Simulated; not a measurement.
CaPb:

```
CELL_PARAMETERS angstrom
3.56664 0.00000 0.00000
0.00000 3.56664 0.00000
0.00000 0.00000 4.62751
ATOMIC_POSITIONS crystal
Pb 0.50000 0.50000 0.50000
Ca 0.00000 0.00000 0.00000
```

The cell comes from a database or a generator and needn't be the stable form of this composition.

Program: an electronic-structure code. Alike in all runs: potentials or basis all-electron LAPW, scalar-relativistic; no spin polarisation; cell as given; k mesh 8 × 8 × 6; cutoff (eV) 147; basis error allowed 0.001 eV/atom.

Q: Order these runs on this cell by their pressure, lowest first.
A. level RPBE; smearing gaussian 0.1 eV
B. level LDA; smearing gaussian 0.05 eV
C. level PBE; smearing gaussian 0.05 eV

A: B (-3.0 GPa), C (0.9 GPa), A (2.5 GPa).

Time and hardware: 3 timed runs behind this (inputs of 2 atoms) needed 11 to 17 s of wall time each, on one thread of Arm Neoverse V2. The hosts were shared with other jobs. The program was a development build.
